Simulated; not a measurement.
# BiSbS4: one candidate of a structure search

Where does this trial cell of BiSbS4 go when cell and atoms are let free?

Program: an electronic-structure code. Level of theory: DFT PBE, scalar-relativistic, plane waves, PAW. These are calculated values, not measurements.

## Step 1: The structure to begin with

It takes space group P-6m2 (No. 187, hexagonal). The conventional cell has a = 6.219 Å, b = 6.219 Å, c = 4.549 Å, α = 90.00°, β = 90.00°, γ = 120.00°. Sb (site symmetry -6m2) is surrounded by 6 S at 2.90 Å. Bi (site symmetry -6m2) is surrounded by 3 Sb at 3.59 Å and 15 S at 3.59 to 3.85 Å. Around S (site symmetry -6m2) lie 6 S at 2.90 Å and 3 Bi at 3.59 Å and 3 Sb at 3.59 Å. 

As a file:

```
CELL_PARAMETERS angstrom
6.21859 0.00000 0.00000
-3.10930 5.38546 0.00000
0.00000 0.00000 4.54851
ATOMIC_POSITIONS crystal
Sb 0.66667 0.33333 0.00000
Bi 0.33333 0.66667 0.00000
S 0.00000 0.00000 0.00000
S 0.33348 0.16674 0.50000
S 0.83326 0.16674 0.50000
S 0.83326 0.66652 0.50000
```

The cell is invented: species swapped into a database cell of GdCo4Si (P-6m2, No. 187), with Bi on the Gd sites, S on the Co sites and Sb on the Si sites. Lengths come from tabulated atomic sizes and are only a guess.

## Step 2: The guess as it stands, on a coarse mesh

Contents of input.yaml:

```yaml
crystal:
  lattice:
    - [6.21859261, 0.0, 0.0]
    - [-3.10929631, 5.38545918, 0.0]
    - [0.0, 0.0, 4.54850676]
  atoms:
    - { symbol: Sb, position: [0.66666667, 0.33333333, 0.0] }
    - { symbol: Bi, position: [0.33333333, 0.66666667, 0.0] }
    - { symbol: S, position: [0.0, 0.0, 0.0] }
    - { symbol: S, position: [0.33347933, 0.16673967, 0.5] }
    - { symbol: S, position: [0.83326033, 0.16673967, 0.5] }
    - { symbol: S, position: [0.83326033, 0.66652067, 0.5] }
basis:
  ecutwfc: 420
kpoints:
  mp_grid: { grid: [3, 3, 4] }
hamiltonian:
  xc: pbe
scf:
  occupations: { method: gaussian, width: 0.1 }
  lower_state_search: "off"
output:
  forces: true
  stress: true
  eigenvalues: true
```

Run with:

```bash
$ dft run input.yaml --threads 1 --pin off --max-ram 2560MiB --backend cpu --events-out ev --progress --plain --runs-dir out
```

The program printed, cut to the lines that bear on the results:

```text
[...]
SCF converged after 7 iterations
Free energy (F): -22484.401955 eV
[...]
E sigma→0 (E₀):  -22484.381317 eV
Entropy (-TS):   -0.041276 eV (-6.879 meV/atom)
Fermi energy:    7.026817 eV
[...]
--- Forces (eV/Å), atoms counted from 1 ---
  atom   1  Sb     0.00000000    -0.00000000     0.00000000
  atom   2  Bi     0.00000000     0.00000000     0.00000000
  atom   3  S     -0.00000000     0.00000000     0.00000000
  atom   4  S     -0.05722299    -0.03303771     0.00000000
  atom   5  S      0.05722299    -0.03303771     0.00000000
  atom   6  S     -0.00000000     0.06607542     0.00000000
[...]
--- Stress (GPa, compression-positive) ---
       -6.245776       0.000000       0.000000
        0.000000      -6.245776       0.000000
        0.000000       0.000000      -8.142070
  P = ⅓ Tr σ = -6.8779 GPa (-68.779 kbar)
--- Band table (eV; the first three rows and the last of 9) ---
[...]
```

Wall time 4.7 s (1 thread of Intel Xeon Platinum 8259CL at 2.50GHz (Skylake/Cascade Lake), shared host); peak memory 0.4 GiB.

From the probe: pressure -6.9 GPa, largest force 0.07 eV/Å, gap on this mesh none (metal). A guess like this is first relaxed loosely on the coarse mesh.

## Step 3: Rough relaxation on the coarse mesh

input.yaml, as its differences from that of step 2:

```diff
@@ -25 +25,6 @@
   eigenvalues: true
+relax:
+  adjacent_minimum: "off"
+  f_tol: 0.04
+  max_steps: 70
+  cell: { stress_tol: 0.4 }
```

Run with:

```bash
$ dft run input.yaml --threads 1 --pin off --max-ram 2560MiB --backend cpu --events-out ev --progress --plain --runs-dir out
```

The program printed:

```text
Warning: RAYON_NUM_THREADS=1 ignored (pool sized by the plan → 1); use --threads N
Engine: dft, x86_64-unknown-linux-gnu
Pseudopotentials: kind: paw
Pseudopotential: Sb, paw, valence charge 15, recommended cutoff 420 eV (normal), Sb.paw
Pseudopotential: Bi, paw, valence charge 15, recommended cutoff 420 eV (normal), Bi.paw
Pseudopotential: S, paw, valence charge 6, recommended cutoff 420 eV (normal), S.paw
Functional definition: PBE
  parameter kappa = 0.804
  parameter beta = 0.06672455060314922
  exchange = pbe_x(kappa = kappa, mu = beta*pi^2/3)
  correlation = pbe_c(beta = beta)
Crystal: 6 atoms, lattice volume = 152.329 Å³
Basis set: ecut = 420 eV, 2985 PW (Γ), exchange–correlation on 90×90×64 points (8 copies of the dense FFT grid, shifted against one another)
Bands: 33, of which v1, the nominal top of the filled ones, is band 27 counted from 1 (26 counted from 0)
Symmetry: 12 space group operations
Space group: P-6m2 (ITA 187), of the structure as read, at distance tolerance 5.3e-5 Å
k-points: 9 of 36 (time reversal used)
Non-local potential: Sb, projectors of the file, l = 0: 2, l = 1: 2, l = 2: 2, l = 3: 2
Non-local potential: Bi, projectors of the file, l = 0: 2, l = 1: 2, l = 2: 2, l = 3: 2
Non-local potential: S, projectors of the file, l = 0: 2, l = 1: 2, l = 2: 2
PAW form: soft (Blöchl's): semilocal exchange-correlation on the pseudo side does not see the compensation charge
PAW one-centre angular grid: Sb, 590 points (default); XC on 64 Gauss nodes
PAW one-centre angular grid: Bi, 590 points (default); XC on 64 Gauss nodes
PAW one-centre angular grid: S, 110 points (default); XC on 64 Gauss nodes
Initial density: superposition of atomic densities (neutral atoms: chi_scale 0, normalization atom), corrected by the library's trained network
Initial wavefunctions: pseudopotential atomic-orbital guess
Functional: x = pbe(κ = 0.804, μ = 0.2195149727645171), c = pbe(β = 0.06672455060314922)
SCF iter   1: F=—  HF=-22484.406936 eV  |F-HF|=—  |Δ(HF+E_count)|=         —  Δρ=2.65e-3  dr2=1.74e-2  ethr=1.77e-3  ⟨swp⟩=7.6  Hψ=1296  notcnv=0
preconditioner: auto → Kerker (q_TF=auto, 2.295 Å⁻¹)  [metal: Δε(μ)=0.066 eV  Ē_g=6.803 eV  σ=0.100 eV  W_gap=0.32  n_scr=26 (ndim 8)  ℏωp=17.5 eV  f_vac=0.000  D(μ)=7.54/eV (n_scr^D=58)]
SCF iter   2: F=—  HF=-22484.401815 eV  |F-HF|=—  |Δ(HF+E_count)|=   5.12e-3  Δρ=1.55e-3  dr2=6.10e-3  ethr=3.22e-5  ⟨swp⟩=2.6  Hψ=535  notcnv=0
SCF iter   3: F=—  HF=-22484.401821 eV  |F-HF|=—  |Δ(HF+E_count)|=   6.23e-6  Δρ=4.53e-4  dr2=3.33e-4  ethr=1.13e-5  ⟨swp⟩=2.8  Hψ=556  notcnv=0
SCF iter   4: F=—  HF=-22484.401754 eV  |F-HF|=—  |Δ(HF+E_count)|=   6.76e-5  Δρ=2.22e-4  dr2=1.05e-4  ethr=6.17e-7  ⟨swp⟩=2.9  Hψ=540  notcnv=0
SCF iter   5: F=—  HF=-22484.401761 eV  |F-HF|=—  |Δ(HF+E_count)|=   7.55e-6  Δρ=7.05e-5  dr2=7.38e-6  ethr=1.94e-7  ⟨swp⟩=2.0  Hψ=490  notcnv=0
SCF iter   6: F=—  HF=-22484.401955 eV  |F-HF|=—  |Δ(HF+E_count)|=   1.94e-4  Δρ=2.11e-5  dr2=9.99e-7  ethr=1.37e-8  ⟨swp⟩=2.0  Hψ=476  notcnv=0
SCF iter   7: F=-22484.401955 eV  HF=-22484.401955 eV  |F-HF|=1.36e-8  |Δ(HF+E_count)|=   3.32e-7  Δρ=6.20e-6  dr2=9.39e-8  ethr=1.85e-10  ⟨swp⟩=4.8  Hψ=1356  notcnv=0
SCF 1 converged in 7 iterations: F = -22484.401955 eV  dr2 = 9.39e-8
relax step   1: F+E_penalty+E_count = -22484.40195505 eV  Δ(F+E_penalty+E_count) = +0.000e0 eV  max|allowed force component| = 6.608e-2 eV/Å  Δτ_max = 0.0000 Å  P = -6.878 GPa  Ω = 152.329 Å³  (7 SCF iters, dr2 threshold 1.00e-7 eV, accepted)
Crystal: 6 atoms, lattice volume = 133.974 Å³
Basis set: ecut = 420 eV, 2631 PW (Γ), exchange–correlation on 90×90×64 points (8 copies of the dense FFT grid, shifted against one another)
Initial density: handed on by an earlier stage of this run
Initial wavefunctions: those handed on with the density
iter 1 solved again at ethr=2.52e-4 eV; its pass at ethr=3.10e-3 eV (dr2=1.36e-1 eV) is discarded
SCF iter   1: F=—  HF=-22484.976821 eV  |F-HF|=—  |Δ(HF+E_count)|=         —  Δρ=4.86e-3  dr2=1.35e-1  ethr=2.52e-4  ⟨swp⟩=1.0  Hψ=1561  notcnv=0
preconditioner: auto → Kerker (q_TF=auto, 2.345 Å⁻¹)  [metal: Δε(μ)=0.055 eV  Ē_g=7.396 eV  σ=0.100 eV  W_gap=0.30  n_scr=26 (ndim 8)  ℏωp=18.7 eV  f_vac=0.000  D(μ)=5.88/eV (n_scr^D=44)]
SCF iter   2: F=—  HF=-22484.962565 eV  |F-HF|=—  |Δ(HF+E_count)|=   1.43e-2  Δρ=2.83e-3  dr2=4.85e-2  ethr=2.51e-4  ⟨swp⟩=1.0  Hψ=297  notcnv=0
SCF iter   3: F=—  HF=-22484.954147 eV  |F-HF|=—  |Δ(HF+E_count)|=   8.42e-3  Δρ=5.13e-4  dr2=6.24e-4  ethr=8.98e-5  ⟨swp⟩=2.0  Hψ=338  notcnv=0
SCF iter   4: F=—  HF=-22484.954160 eV  |F-HF|=—  |Δ(HF+E_count)|=   1.37e-5  Δρ=1.23e-4  dr2=2.75e-5  ethr=1.16e-6  ⟨swp⟩=2.8  Hψ=548  notcnv=0
SCF iter   5: F=—  HF=-22484.954283 eV  |F-HF|=—  |Δ(HF+E_count)|=   1.23e-4  Δρ=3.84e-5  dr2=3.15e-6  ethr=5.09e-8  ⟨swp⟩=2.0  Hψ=513  notcnv=0
SCF iter   6: F=-22484.954284 eV  HF=-22484.954284 eV  |F-HF|=6.84e-8  |Δ(HF+E_count)|=   5.99e-7  Δρ=1.17e-5  dr2=3.46e-7  ethr=1.11e-9  ⟨swp⟩=7.0  Hψ=1363  notcnv=0
SCF 2 converged in 6 iterations: F = -22484.954284 eV  dr2 = 3.46e-7
relax step   2: F+E_penalty+E_count = -22484.95428351 eV  Δ(F+E_penalty+E_count) = -5.523e-1 eV  max|allowed force component| = 2.852e-1 eV/Å  Δτ_max = 0.0092 Å  P = -1.865 GPa  Ω = 133.974 Å³  energy of the carried Pulay correction = +2.013e-3 eV  (6 SCF iters, dr2 threshold 6.00e-7 eV, accepted)
Crystal: 6 atoms, lattice volume = 126.424 Å³
Basis set: ecut = 420 eV, 2451 PW (Γ), exchange–correlation on 90×90×64 points (8 copies of the dense FFT grid, shifted against one another)
iter 1 solved again at ethr=4.30e-4 eV; its pass at ethr=3.10e-3 eV (dr2=2.32e-1 eV) is discarded
SCF iter   1: F=—  HF=-22485.004410 eV  |F-HF|=—  |Δ(HF+E_count)|=         —  Δρ=6.65e-3  dr2=2.29e-1  ethr=4.30e-4  ⟨swp⟩=1.0  Hψ=1521  notcnv=0
preconditioner: auto → Kerker (q_TF=auto, 2.368 Å⁻¹)  [metal: Δε(μ)=0.029 eV  Ē_g=7.742 eV  σ=0.100 eV  W_gap=0.16  n_scr=26 (ndim 8)  ℏωp=19.3 eV  f_vac=0.000  D(μ)=6.29/eV (n_scr^D=58)]
SCF iter   2: F=—  HF=-22484.980283 eV  |F-HF|=—  |Δ(HF+E_count)|=   2.41e-2  Δρ=3.77e-3  dr2=8.20e-2  ethr=4.25e-4  ⟨swp⟩=1.0  Hψ=297  notcnv=0
SCF iter   3: F=—  HF=-22484.966414 eV  |F-HF|=—  |Δ(HF+E_count)|=   1.39e-2  Δρ=6.78e-4  dr2=1.05e-3  ethr=1.52e-4  ⟨swp⟩=2.0  Hψ=332  notcnv=0
SCF iter   4: F=—  HF=-22484.966381 eV  |F-HF|=—  |Δ(HF+E_count)|=   3.31e-5  Δρ=1.46e-4  dr2=3.81e-5  ethr=1.94e-6  ⟨swp⟩=2.0  Hψ=411  notcnv=0
SCF iter   5: F=—  HF=-22484.966456 eV  |F-HF|=—  |Δ(HF+E_count)|=   7.50e-5  Δρ=4.01e-5  dr2=3.74e-6  ethr=7.06e-8  ⟨swp⟩=2.3  Hψ=498  notcnv=0
SCF iter   6: F=-22484.966456 eV  HF=-22484.966456 eV  |F-HF|=1.55e-7  |Δ(HF+E_count)|=   2.60e-7  Δρ=1.44e-5  dr2=4.17e-7  ethr=1.11e-9  ⟨swp⟩=7.6  Hψ=1405  notcnv=0
SCF 3 converged in 6 iterations: F = -22484.966456 eV  dr2 = 4.17e-7
relax step   3: F+E_penalty+E_count = -22484.96645603 eV  Δ(F+E_penalty+E_count) = -1.217e-2 eV  max|allowed force component| = 4.076e-1 eV/Å  Δτ_max = 0.0994 Å  P = +1.355 GPa  Ω = 126.424 Å³  energy of the carried Pulay correction = +2.918e-3 eV  (6 SCF iters, dr2 threshold 6.00e-7 eV, accepted)
Crystal: 6 atoms, lattice volume = 129.474 Å³
Basis set: ecut = 420 eV, 2535 PW (Γ), exchange–correlation on 90×90×64 points (8 copies of the dense FFT grid, shifted against one another)
iter 1 solved again at ethr=1.52e-4 eV; its pass at ethr=3.10e-3 eV (dr2=8.19e-2 eV) is discarded
SCF iter   1: F=—  HF=-22485.017368 eV  |F-HF|=—  |Δ(HF+E_count)|=         —  Δρ=3.87e-3  dr2=8.17e-2  ethr=1.52e-4  ⟨swp⟩=1.0  Hψ=1507  notcnv=0
preconditioner: auto → Kerker (q_TF=auto, 2.358 Å⁻¹)  [metal: Δε(μ)=0.066 eV  Ē_g=7.631 eV  σ=0.100 eV  W_gap=0.36  n_scr=26 (ndim 8)  ℏωp=19.0 eV  f_vac=0.000  D(μ)=6.96/eV (n_scr^D=58)]
SCF iter   2: F=—  HF=-22485.009568 eV  |F-HF|=—  |Δ(HF+E_count)|=   7.80e-3  Δρ=2.22e-3  dr2=2.91e-2  ethr=1.51e-4  ⟨swp⟩=1.0  Hψ=297  notcnv=0
SCF iter   3: F=—  HF=-22485.004999 eV  |F-HF|=—  |Δ(HF+E_count)|=   4.57e-3  Δρ=3.98e-4  dr2=4.24e-4  ethr=5.39e-5  ⟨swp⟩=1.4  Hψ=308  notcnv=0
SCF iter   4: F=—  HF=-22485.005079 eV  |F-HF|=—  |Δ(HF+E_count)|=   8.01e-5  Δρ=9.52e-5  dr2=1.92e-5  ethr=7.85e-7  ⟨swp⟩=2.0  Hψ=404  notcnv=0
SCF iter   5: F=—  HF=-22485.005079 eV  |F-HF|=—  |Δ(HF+E_count)|=   1.16e-7  Δρ=3.10e-5  dr2=2.49e-6  ethr=3.56e-8  ⟨swp⟩=2.7  Hψ=546  notcnv=0
SCF iter   6: F=-22485.005079 eV  HF=-22485.005079 eV  |F-HF|=4.79e-8  |Δ(HF+E_count)|=   9.08e-8  Δρ=8.19e-6  dr2=1.30e-7  ethr=1.11e-9  ⟨swp⟩=7.3  Hψ=1229  notcnv=0
SCF 4 converged in 6 iterations: F = -22485.005079 eV  dr2 = 1.30e-7
relax step   4: F+E_penalty+E_count = -22485.00507858 eV  Δ(F+E_penalty+E_count) = -3.862e-2 eV  max|allowed force component| = 4.889e-2 eV/Å  Δτ_max = 0.0581 Å  P = -0.147 GPa  Ω = 129.474 Å³  energy of the carried Pulay correction = +2.547e-3 eV  (6 SCF iters, dr2 threshold 6.00e-7 eV, accepted)
Crystal: 6 atoms, lattice volume = 129.178 Å³
iter 1 solved again at ethr=2.22e-6 eV; its pass at ethr=3.10e-3 eV (dr2=1.20e-3 eV) is discarded
SCF iter   1: F=—  HF=-22485.006257 eV  |F-HF|=—  |Δ(HF+E_count)|=         —  Δρ=5.47e-4  dr2=1.12e-3  ethr=2.22e-6  ⟨swp⟩=2.7  Hψ=1462  notcnv=0
preconditioner: auto → Kerker (q_TF=auto, 2.359 Å⁻¹)  [metal: Δε(μ)=0.069 eV  Ē_g=7.627 eV  σ=0.100 eV  W_gap=0.38  n_scr=26 (ndim 8)  ℏωp=19.1 eV  f_vac=0.000  D(μ)=6.43/eV (n_scr^D=58)]
SCF iter   2: F=—  HF=-22485.006153 eV  |F-HF|=—  |Δ(HF+E_count)|=   1.04e-4  Δρ=3.00e-4  dr2=3.82e-4  ethr=2.07e-6  ⟨swp⟩=1.1  Hψ=298  notcnv=0
SCF iter   3: F=—  HF=-22485.006097 eV  |F-HF|=—  |Δ(HF+E_count)|=   5.63e-5  Δρ=5.07e-5  dr2=1.00e-5  ethr=7.07e-7  ⟨swp⟩=1.3  Hψ=307  notcnv=0
SCF iter   4: F=—  HF=-22485.006164 eV  |F-HF|=—  |Δ(HF+E_count)|=   6.71e-5  Δρ=1.54e-5  dr2=4.08e-7  ethr=1.86e-8  ⟨swp⟩=2.0  Hψ=390  notcnv=0
iter 5 did not close the SCF: its close was put off for the readings that it lacked (scf_convergence_deferred on its scf_iter line)
SCF iter   5: F=-22485.006164 eV  HF=-22485.006164 eV  |F-HF|=2.89e-8  |Δ(HF+E_count)|=   4.28e-8  Δρ=5.96e-6  dr2=6.59e-8  ethr=7.55e-10  ⟨swp⟩=2.0  Hψ=532  notcnv=0
SCF iter   6: F=-22485.006164 eV  HF=-22485.006164 eV  |F-HF|=5.42e-10  |Δ(HF+E_count)|=   6.60e-9  Δρ=1.85e-6  dr2=6.87e-9  ethr=1.22e-10  ⟨swp⟩=2.6  Hψ=1005  notcnv=0
SCF 5 converged in 6 iterations: F = -22485.006164 eV  dr2 = 6.87e-9
relax step   5: F+E_penalty+E_count = -22485.00616422 eV  Δ(F+E_penalty+E_count) = -1.086e-3 eV  max|allowed force component| = 5.848e-3 eV/Å  Δτ_max = 0.0074 Å  P = +0.003 GPa  Ω = 129.178 Å³  energy of the carried Pulay correction = +2.583e-3 eV  (6 SCF iters, dr2 threshold 1.49e-7 eV, accepted)
Basis set: ecut = 420 eV, 2535 PW (Γ), exchange–correlation on 80×80×60 points (8 copies of the dense FFT grid, shifted against one another)
Initial wavefunctions: pseudopotential atomic-orbital guess (no wavefunctions were taken with the density)
iter 1 solved again at ethr=2.90e-7 eV; its pass at ethr=3.10e-3 eV (dr2=1.56e-4 eV) is discarded
SCF iter   1: F=—  HF=-22485.003231 eV  |F-HF|=—  |Δ(HF+E_count)|=         —  Δρ=1.37e-4  dr2=3.69e-6  ethr=2.90e-7  ⟨swp⟩=3.2  Hψ=2162  notcnv=0
preconditioner: auto → Kerker (q_TF=auto, 2.359 Å⁻¹)  [metal: Δε(μ)=0.071 eV  Ē_g=7.628 eV  σ=0.100 eV  W_gap=0.38  n_scr=26 (ndim 8)  ℏωp=19.1 eV  f_vac=0.000  D(μ)=6.36/eV (n_scr^D=58)]
SCF iter   2: F=—  HF=-22485.003435 eV  |F-HF|=—  |Δ(HF+E_count)|=   2.04e-4  Δρ=7.26e-5  dr2=9.97e-7  ethr=6.82e-9  ⟨swp⟩=2.4  Hψ=530  notcnv=0
SCF iter   3: F=—  HF=-22485.003437 eV  |F-HF|=—  |Δ(HF+E_count)|=   1.90e-6  Δρ=5.15e-6  dr2=1.62e-8  ethr=1.85e-9  ⟨swp⟩=2.0  Hψ=488  notcnv=0
iter 4 did not close the SCF: its close was put off for the readings that it lacked (scf_convergence_deferred on its scf_iter line)
SCF iter   4: F=-22485.003437 eV  HF=-22485.003437 eV  |F-HF|=1.83e-9  |Δ(HF+E_count)|=   6.46e-9  Δρ=1.00e-6  dr2=2.13e-9  ethr=2.99e-11  ⟨swp⟩=2.0  Hψ=540  notcnv=0
iter 5 did not close the SCF: its close was put off for the readings that it lacked (scf_convergence_deferred on its scf_iter line)
SCF iter   5: F=-22485.003437 eV  HF=-22485.003437 eV  |F-HF|=2.04e-10  |Δ(HF+E_count)|=  5.13e-10  Δρ=3.48e-7  dr2=3.72e-10  ethr=3.94e-12  ⟨swp⟩=2.0  Hψ=481  notcnv=0
SCF iter   6: F=-22485.003437 eV  HF=-22485.003437 eV  |F-HF|=7.28e-12  |Δ(HF+E_count)|=  2.55e-11  Δρ=1.02e-7  dr2=2.56e-11  ethr=1.00e-12  ⟨swp⟩=2.4  Hψ=840  notcnv=0
SCF 6 converged in 6 iterations: F = -22485.003437 eV  dr2 = 2.56e-11
relax step   6: F+E_penalty+E_count = -22485.00343691 eV  Δ(F+E_penalty+E_count) = +2.727e-3 eV  max|allowed force component| = 5.497e-3 eV/Å  Δτ_max = 0.0000 Å  P = +0.002 GPa  Ω = 129.178 Å³  stress off target by 2.94e-1 GPa  SCF on the basis re-selected at this cell (its energy is not comparable with the rows above)  (6 SCF iters)
basis re-selected at this cell: Δ(F+E_penalty+E_count) = +2.727e-3 eV, ΔP = -0.001 GPa vs the last step (what re-selecting the basis moved, of the pressure what is left beyond the Pulay correction that the steps carried, after the strain that the cell walked since its last selection, with what the two solves' SCF thresholds leave and, on support functions, any second-order correction that the steps lacked; it is no measure of the basis error at this ecutwfc). The dense FFT grid was sized anew with the basis: this SCF ran on 40×40×30 points, the steps before it on 45×45×32, so part of this shift can come from that change (see relax.cell in the input reference). This SCF's stress stands 2.94e-1 GPa from its target on what of the cell is left free (relax.cell.stress_tol is 4.00e-1 GPa) and its largest allowed force component is 5.50e-3 eV/Å (relax.f_tol is 4.00e-2 eV/Å): within both
SCF converged after 6 iterations
Free energy (F): -22485.003437 eV
Harris-Foulkes:  -22485.003437 eV  (|F-HF|=7.28e-12)
Internal energy: -22484.971653 eV  (E = F + TS)
E sigma→0 (E₀):  -22484.987545 eV
Entropy (-TS):   -0.031783 eV (-5.297 meV/atom)
Fermi energy:    9.342238 eV
--- Per-component energies (eV) ---
  E_band       = -229.042714
  E_kinetic    = 925.609294
  E_local      = -3469.323383  (includes V_loc(G=0)·N_el)
  E_nonlocal   = 1039.452569
  E_hartree    = 1329.383760
  E_xc         = -673.868599
  E_vxc        = -584.681901  (∫ρ·V_xc dr)
  E_paw        = -17638.259130  (= ΣΔE_a)
  E_vpaw       = -798.866350  (= ΣTr[D̂ρ^β])
  E_aug_tail   = -0.000426  (compensation charges beyond the density's cutoff)
  E_ewald      = -3997.965738
  E_smearing   = -0.031783  (= −TS)
  E_closure    = -0.000000  (closes the sum)
  Σ components = -22485.003437   (vs F -22485.003437, Δ=0.00e0)
--- Forces (eV/Å), atoms counted from 1 ---
  atom   1  Sb    -0.00000000    -0.00000000     0.00000000
  atom   2  Bi     0.00000000     0.00000000     0.00000000
  atom   3  S      0.00000000     0.00000000     0.00000000
  atom   4  S      0.00476016     0.00274828     0.00000000
  atom   5  S     -0.00476016     0.00274828     0.00000000
  atom   6  S      0.00000000    -0.00549656     0.00000000
  max |Σ_I F_I| component: 2.78e-17 eV/Å
--- Stress (GPa, compression-positive) ---
        0.149716       0.000000       0.000000
        0.000000       0.149716       0.000000
        0.000000       0.000000      -0.293742
  P = ⅓ Tr σ = 0.0019 GPa (0.019 kbar)
--- Band table (eV; the first three rows and the last of 9) ---
  k-point 0: bands = ["-20.0127", "-20.0126", "-20.0126", "-20.0070", "-20.0070", "-13.9219", "-13.9134", "-13.9134", "-13.9081", "-13.9081", "-6.2566", "-2.9263", "-2.9263", "-2.5009", "-1.1968", "0.9785", "3.1893", "3.9364", "3.9364", "6.1193", "6.9089", "6.9089", "7.1505", "7.1505", "7.3616", "9.2897", "9.2897", "9.4175", "9.4175", "9.4383", "10.7238", "13.2981", "13.2981"]
  k-point 1: bands = ["-20.0125", "-20.0125", "-20.0088", "-20.0086", "-20.0086", "-13.9142", "-13.9131", "-13.9131", "-13.9103", "-13.9103", "-5.8436", "-2.8561", "-2.7752", "-2.7752", "-1.4302", "0.2531", "3.4579", "4.3638", "4.3638", "4.7111", "4.7111", "5.7218", "7.9124", "7.9124", "8.8635", "9.3068", "9.3068", "9.4999", "10.2351", "10.2351", "10.5319", "12.9228", "12.9228"]
  k-point 2: bands = ["-20.0123", "-20.0123", "-20.0102", "-20.0102", "-20.0050", "-13.9128", "-13.9128", "-13.9125", "-13.9125", "-13.9064", "-5.0094", "-4.0129", "-2.6067", "-2.6067", "-1.3134", "0.4988", "1.9028", "3.7338", "3.7338", "5.2750", "5.2750", "6.4297", "6.4297", "7.7790", "9.2670", "9.2774", "9.5640", "9.9222", "9.9222", "10.8663", "10.8663", "13.3110", "13.3110"]
  k-point 8: bands = ["-20.0124", "-20.0123", "-20.0102", "-20.0102", "-20.0049", "-13.9129", "-13.9128", "-13.9127", "-13.9122", "-13.9058", "-4.1816", "-3.9716", "-3.6777", "-2.6873", "-1.3513", "-0.8756", "4.0126", "4.3285", "4.7342", "5.1718", "5.1736", "5.7364", "7.7243", "7.7437", "8.4738", "8.9756", "9.5215", "9.7669", "9.9419", "10.5251", "11.2083", "12.0165", "12.6190"]
--- Relaxed structure (5 steps of the walk, 5 accepted, 1 SCFs on fresh bases) ---
  F+E_penalty+E_count = -22485.00343691 eV   max|allowed force component| = 5.497e-3 eV/Å   (the final SCF, on the basis selected at the relaxed cell)
  cell:  # Å, volume = 129.1778 Å³
    - [5.918151957241081, 2.7472828863938688e-9, 0.0]
    - [-2.9590759809997573, 5.125269937053732, 0.0]
    - [0.0, 0.0, 4.258777612626851]
  atoms:
    - { symbol: Sb, position: [0.6666666666666666, 0.3333333333333333, 0.0] }
    - { symbol: Bi, position: [0.3333333333333332, 0.6666666666666664, 0.0] }
    - { symbol: S, position: [-1.2994298785565118e-17, 1.8968004708997124e-17, 0.0] }
    - { symbol: S, position: [0.3227224184181127, 0.1613612092090564, 0.4999999999999999] }
    - { symbol: S, position: [0.8386387907909433, 0.1613612092090564, 0.4999999999999999] }
    - { symbol: S, position: [0.8386387907909434, 0.677277581581887, 0.4999999999999999] }
```

It took 42 s on 1 thread of Intel Xeon Platinum 8259CL at 2.50GHz (Skylake/Cascade Lake), shared host; peak memory 0.43 GiB.

Step by step:

| step | E - E(step 1) (eV/cell) | largest force component (eV/Å) | pressure (GPa) | volume (Å³) |
| --- | --- | --- | --- | --- |
| 1 | 0.0000 | 0.0661 | -6.88 | 152.33 |
| 2 | -0.5523 | 0.2852 | -1.86 | 133.97 |
| 3 | -0.5645 | 0.4076 | 1.35 | 126.42 |
| 4 | -0.6031 | 0.0489 | -0.15 | 129.47 |
| 5 | -0.6042 | 0.0058 | 0.00 | 129.18 |
| 6 | -0.6015 | 0.0055 | 0.00 | 129.18 |

Step 1 is the start. Step 6 repeats the geometry before it on a plane-wave basis chosen anew for that cell, so its energy need not be comparable with the rows above.

|  | before | after | change |
| --- | --- | --- | --- |
| a (Å) | 6.219 | 5.918 | -4.8 % |
| b (Å) | 6.219 | 5.918 | -4.8 % |
| c (Å) | 4.549 | 4.259 | -6.4 % |
| volume (Å³/atom) | 25.39 | 21.53 | -15.2 % |
| shortest distance (Å) | 2.897 | 2.696 | -6.9 % |
| space group (0.01 Å) | P-6m2 | P-6m2 | same |

The run keeps the 12 symmetry operations of the start, so it could not have lowered the symmetry.

(Continued in part 2 of 3.)
